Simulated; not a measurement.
# Sc: what changed settings do, part 2 of 2

The task: vary one input for Sc at random, run each variation, and where one fails, undo its changes one group at a time.

DFT PBE, scalar-relativistic, plane waves, PAW for the reference; the trials change it, as their inputs show.

These settings were drawn at random to show what each does; none of the numbers is a converged property of the crystal.

The input of step 2, to which the differences refer:

```yaml
crystal:
  lattice:
    - [0.0, 2.3268462047, 2.3268462047]
    - [2.3268462047, 0.0, 2.3268462047]
    - [2.3268462047, 2.3268462047, 0.0]
  atoms:
    - { symbol: Sc, position: [0.0, 0.0, 0.0] }
basis:
  ecutwfc: 420
kpoints:
  mp_grid: { grid: [8, 8, 8] }
hamiltonian:
  xc: pbe
scf:
  occupations: { method: gaussian, width: 0.1 }
output:
  forces: true
  stress: true
  eigenvalues: true
```

## (7) Trial 4

This is Sc in the fcc structure; at room conditions it is hcp.

Changes to input.yaml since step 2:

```diff
@@ -8,3 +8,3 @@
 basis:
-  ecutwfc: 420
+  ecutwfc: "0.4 keV"
 kpoints:
@@ -14,3 +14,4 @@
 scf:
-  occupations: { method: gaussian, width: 0.1 }
+  occupations: { method: tetrahedron, width: 0.05 }
+  max_iter: 68
 output:
```

Started as:

```bash
$ dft run input.yaml --threads 1 --pin off --max-ram 1331MiB --backend cpu --events-out ev --progress --plain --runs-dir out
```

What it wrote:

```text
Error: YAML parse error: error: line 9 column 12: unknown unit factor `keV`
  --> <input>:9:12
   |
 7 |     - { symbol: Sc, position: [0.0, 0.0, 0.0] }
 8 | basis:
 9 |   ecutwfc: "0.4 keV"
   |            ^ unknown unit factor `keV`
10 | kpoints:
11 |   mp_grid: { grid: [8, 8, 8] }
   |
```

Wall time 0.01 s (1 thread, shared host); peak memory 0.05 GiB.

The program refuses the input.

## (8) Trial 4, with the wavefunction cutoff set back

Changes to input.yaml since step 7:

```diff
@@ -8,3 +8,3 @@
 basis:
-  ecutwfc: "0.4 keV"
+  ecutwfc: 420
 kpoints:
```

Started as:

```bash
$ dft run input.yaml --threads 1 --pin off --max-ram 1331MiB --backend cpu --events-out ev --progress --plain --runs-dir out
```

What it wrote (excerpt; [...] marks lines left out):

```text
Warning: output.forces, output.stress, relax.cell or npt_langevin: where a Kohn–Sham band that disperses or a degenerate level is filled in part under the method tetrahedron, the forces or the stress that this run publishes need not agree with its energy (scf.occupations.method in the [...]
Warning: scf.occupations.width is set but nothing reads it: it is the width of a smearing, and this deck's scf.occupations.method fills the bands without one; leave width out of the next deck (a restart compares it), or set method to a smearing (fermi_dirac, gaussian, methfessel_paxton, cold)
Warning: RAYON_NUM_THREADS=1 ignored (pool sized by the plan → 1); use --threads N
[...]
Pseudopotentials: kind: paw
Pseudopotential: Sc, paw, valence charge 11, recommended cutoff 420 eV (normal), Sc.paw
Functional definition: PBE
[...]
Crystal: 1 atoms, lattice volume = 25.196 Å³
Basis set: ecut = 420 eV, 531 PW (Γ), exchange–correlation on 48×48×48 points (8 copies of the dense FFT grid, shifted against one another)
Bands: 10, of which v1, the nominal top of the filled ones, is band 6 counted from 1 (5 counted from 0)
Symmetry: 48 space group operations
Space group: Fm-3m (ITA 225), of the structure as read, at distance tolerance 2.9e-5 Å
k-points: 29 of 512
[...]
SCF iter   1: F=—  HF=-2135.759102 eV  |F-HF|=—  |Δ(HF+E_count)|=         —  Δρ=6.85e-4  dr2=7.00e-5  ethr=1.77e-3  ⟨swp⟩=4.6  Hψ=1499  notcnv=0
[...]
SCF iter   5: F=-2135.758799 eV  HF=-2135.758799 eV  |F-HF|=2.75e-8  |Δ(HF+E_count)|=   3.98e-6  Δρ=2.09e-5  dr2=8.99e-8  ethr=9.09e-10  ⟨swp⟩=2.2  Hψ=1052  notcnv=0
[...]
SCF converged after 5 iterations
Stability not checked: this state was not tested for a lower state beside it, because cold or Methfessel-Paxton smearing, or corrected tetrahedra, fill the levels in a way that the test cannot read (fill_not_monotonic; see scf.lower_state_search)
Free energy (F): -2135.758799 eV
[...]
E sigma→0 (E₀):  -2135.758799 eV
Entropy (-TS):   -0.000186 eV (-0.186 meV/atom)
Fermi energy:    9.053951 eV
[...]
--- Forces (eV/Å), atoms counted from 1 ---
  atom   1  Sc    -0.00000000     0.00000000     0.00000000
[...]
--- Stress (GPa, compression-positive) ---
       -1.194550      -0.000000       0.000000
       -0.000000      -1.194550      -0.000000
       -0.000000      -0.000000      -1.194550
  P = ⅓ Tr σ = -1.1945 GPa (-11.945 kbar)
--- Band table (eV; the first three rows and the last of 29) ---
  k-point 0: bands = ["-40.4255", "-18.8502", "-18.8502", "-18.8502", "3.9256", "10.6195", "10.6195", "10.6195", "11.9546", "11.9546"]
[...]
```

Wall time 0.65 s (1 thread of an Arm CPU, shared host); peak memory 0.25 GiB.

The run converges in 5 SCF iterations on 29 irreducible k-points: energy 3.88 meV per atom below the reference, pressure -1.19 GPa, no gap on the mesh. It warns that forces and stress under tetrahedra may miss the energy's slope.

## (9) Trial 5

The input, input.yaml:

```yaml
crystal:
  lattice:
    - [0.0, 2.3112293167, 2.3112293167]
    - [2.3112293167, 0.0, 2.3112293167]
    - [2.3112293167, 2.3112293167, 0.0]
  atoms:
    - { symbol: Sc, position: [0.0, 0.0, 0.0] }
total_charge: 1
basis: {}
kpoints:
  mp_grid: { grid: [4, 4, 4], shift: [0.25, 0.25, 0.25] }
hamiltonian:
  xc: pbe
scf:
  occupations: { method: gaussian, width: 0.1 }
  mixing: { algorithm: msr1, preconditioner: kerker }
  initial_density: { chi_scale: 0, normalization: atom }
  max_iter: 300
output:
  forces: true
  stress: true
  eigenvalues: true
magnetization:
  spin_polarized: true
  initial_magnetization: 2.0
```

Started as:

```bash
$ dft run input.yaml --threads 1 --pin off --max-ram 1331MiB --backend cpu --events-out ev --progress --plain --runs-dir out
```

What it wrote (excerpt; [...] marks lines left out):

```text
Warning: crystal.symmetry: narrowed to the stabiliser of the k-point mesh — unitary ops 48 → 12; excluded 36 operations that carry the 4×4×4 mesh (shift [0.25, 0.25, 0.25]) neither onto itself nor onto its reverse (the run samples exactly the mesh kpoints.mp_grid names, as under [...]
Warning: where an SCF of this run starts from atoms to list the orders of its open shells, Sc (site 0, from 0) starts with 1.00 μB on its 3d shell, in the place of the 2.00 μB that the deck gives it: its open shells can hold no more by Hund's first rule. To start from spheres of the given [...]
Warning: RAYON_NUM_THREADS=1 ignored (pool sized by the plan → 1); use --threads N
[...]
Pseudopotentials: kind: paw
Pseudopotential: Sc, paw, valence charge 11, recommended cutoff 420 eV (normal), Sc.paw
Functional definition: PBE
[...]
Crystal: 1 atoms, lattice volume = 24.692 Å³
Basis set: ecut = 420 eV, 531 PW (Γ), exchange–correlation on 48×48×48 points (8 copies of the dense FFT grid, shifted against one another)
Bands: 10, of which v1, the nominal top of the filled ones, is band 5 counted from 1 (4 counted from 0)
Symmetry: 12 space group operations
k-points: 20 of 64
[...]
SCF iter  15: F=-2145.011525 eV  HF=-2145.011525 eV  |F-HF|=3.64e-12  |Δ(HF+E_count)|=  4.73e-10  Δρ=8.16e-8 (↑7.80e-8 ↓8.16e-8)  dr2=2.37e-13  dr2_m=1.37e-12  M=0.024 μB ∫|m|=0.028 μB  ethr=1.00e-12  ⟨swp⟩=1.1  Hψ=1223  notcnv=0
[...]
SCF converged after 15 iterations
Magnetization: 0.0236 μB (5.0118 up, 4.9882 down)
Absolute magnetization: 0.0280 μB (∫|ρ↑−ρ↓|, with the PAW one-centre terms)
Spin contamination: 0.0003 ħ² per cell (⟨S²⟩ above its minimum at these occupations)
Per-site moments (μB) at R_I (Å): [(0.014360038491180482, 1.3482858862404696)]
Free energy (F): -2145.011525 eV
[...]
E sigma→0 (E₀):  -2145.008040 eV
Entropy (-TS):   -0.006970 eV (-6.970 meV/atom)
Fermi energy:    9.058638 eV
[...]
--- Forces (eV/Å), atoms counted from 1 ---
  atom   1  Sc     0.00000000     0.00000000    -0.00000000
[...]
--- Stress (GPa, compression-positive) ---
       36.512603      -0.085563      -0.085563
       -0.085563      36.512603      -0.085563
       -0.085563      -0.085563      36.512603
  P = ⅓ Tr σ = 36.5126 GPa (365.126 kbar)
--- Band table (eV; the first three rows and the last of 40) ---
  k-point 0 ↑: bands = ["-40.7673", "-19.1689", "-19.1689", "-19.1582", "5.0990", "10.7738", "10.8530", "10.8530", "11.9697", "11.9697"]
[...]
```

Run time: 2.3 s. Hardware: 1 thread of an Arm CPU, shared host; peak memory 0.26 GiB.

The run converges in 15 SCF iterations on 20 irreducible k-points: pressure 36.51 GPa (with the neutralising background of the charged cell), no gap on the mesh, cell moment 0.02 μB. It warns that the starting moments were lost; that the mesh lowers the symmetry.

## (10) Trial 6

The input, input.yaml:

```yaml
crystal:
  lattice:
    - [0.0, 2.3574661135, 2.3574661135]
    - [2.3574661135, 0.0, 2.3574661135]
    - [2.3574661135, 2.3574661135, 0.0]
  atoms:
    - { symbol: Sc, position: [0.0, 0.0, 0.0] }
basis:
  ecutwfc: 500
kpoints:
  mp_grid: { grid: [6, 6, 6] }
hamiltonian:
  xc: r2scan
  hubbard: { sites: [{ species: Sc, l: d, u_eff: 0.59 }] }
  dispersion: rvv10
scf:
  occupations: { method: gaussian, width: 0.1 }
  mixing: { ndim: 12 }
  initial_density: { chi_scale: 0, normalization: atom }
  max_iter: 84
output:
  forces: true
  stress: true
  eigenvalues: true
```

Started as:

```bash
$ dft run input.yaml --threads 1 --pin off --max-ram 1331MiB --backend cpu --events-out ev --progress --plain --runs-dir out
```

What it wrote (excerpt; [...] marks lines left out):

```text
Warning: RAYON_NUM_THREADS=1 ignored (pool sized by the plan → 1); use --threads N
Sc: projections on atomic orbitals take those of the free atom [Ne] 3s2 3p6 3d1 4s2, of charge +0.00 (hamiltonian.pseudopotentials.projection_atoms); the dataset's partial waves leave at most 3.7e-7 of an orbital's norm unspanned inside its sphere
[...]
Pseudopotentials: kind: paw
Pseudopotential: Sc, paw, valence charge 11, recommended cutoff 500 eV (meta_gga), Sc.paw
Functional definition: r2SCAN+rVV10
[...]
Crystal: 1 atoms, lattice volume = 26.204 Å³
Basis set: ecut = 500 eV, 645 PW (Γ), exchange–correlation on 120×120×120 points (64 copies of the dense FFT grid, shifted against one another)
Bands: 10, of which v1, the nominal top of the filled ones, is band 6 counted from 1 (5 counted from 0)
Symmetry: 48 space group operations
Space group: Fm-3m (ITA 225), of the structure as read, at distance tolerance 3.0e-5 Å
[...]
SCF iter   1: F=—  HF=-2139.410145 eV  |F-HF|=—  |Δ(HF+E_count)|=         —  Δρ=3.19e-2  dr2=3.71e-1  dr2_τ=3.84e-3  ethr=3.10e-3  ⟨swp⟩=4.4  Hψ=825  notcnv=0
[...]
SCF iter   6: F=-2139.352672 eV  HF=-2139.352672 eV  |F-HF|=6.57e-10  |Δ(HF+E_count)|=   4.54e-8  Δρ=1.59e-6  dr2=6.17e-10  dr2_τ=5.20e-11  ethr=6.15e-10  ⟨swp⟩=2.3  Hψ=584  notcnv=0
[...]
SCF converged after 6 iterations
Free energy (F): -2139.352672 eV
[...]
E sigma→0 (E₀):  -2139.350659 eV
Entropy (-TS):   -0.004026 eV (-4.026 meV/atom)
Fermi energy:    8.770849 eV
[...]
--- Forces (eV/Å), atoms counted from 1 ---
  atom   1  Sc    -0.00000000     0.00000000     0.00000000
[...]
--- Stress (GPa, compression-positive) ---
       -1.795962       0.000000       0.000000
       -0.000000      -1.795962       0.000000
        0.000000       0.000000      -1.795962
  P = ⅓ Tr σ = -1.7960 GPa (-17.960 kbar)
--- Band table (eV; the first three rows and the last of 16) ---
  k-point 0: bands = ["-43.2025", "-20.6389", "-20.6389", "-20.6389", "3.1881", "10.4840", "10.4840", "10.4840", "11.8098", "11.8098"]
[...]
Occupation matrices written to <dir>
```

Wall time 3.1 s (1 thread of an Arm CPU, shared host); peak memory 0.38 GiB.

The run converges in 6 SCF iterations on 16 irreducible k-points: pressure -1.80 GPa, no gap on the mesh. It warns that the count of filled bands differs between k-points. Under a U the state reached may not be the lowest.

## (11) Results

What follows sums up all 2 parts.

```
trial                                                                                                       keys drawn  first outcome                 set back  last run, energy against the reference (per atom)  its CPU time
    1                                                                                       the Hubbard term, the task      converged                     none                                                n/a           3 s
    2                               the structure, the k-points, the mixing, the occupations, the task, the functional      converged                     none                                                n/a          38 s
    3                                                 the band count, the structure, the wavefunction cutoff, the task        refused                 the task                                             185 eV        0.34 s
    4                                                                         the wavefunction cutoff, the occupations        refused  the wavefunction cutoff                                          -3.88 meV        0.65 s
    5  the structure, the charge, the wavefunction cutoff, the SCF limits, the k-points, the mixing, the spin settings      converged                     none                                                n/a         2.3 s
    6             the Hubbard term, the structure, the dispersion correction, the k-points, the mixing, the functional      converged                     none                                                n/a         3.1 s
```

Of the 6 drawn inputs in this table 4 converged at once. Energies (at zero smearing) are compared only where functional, U, dispersion, potentials, charge, fields and number of atoms are the reference's. Settings here are deliberately varied, not converged.
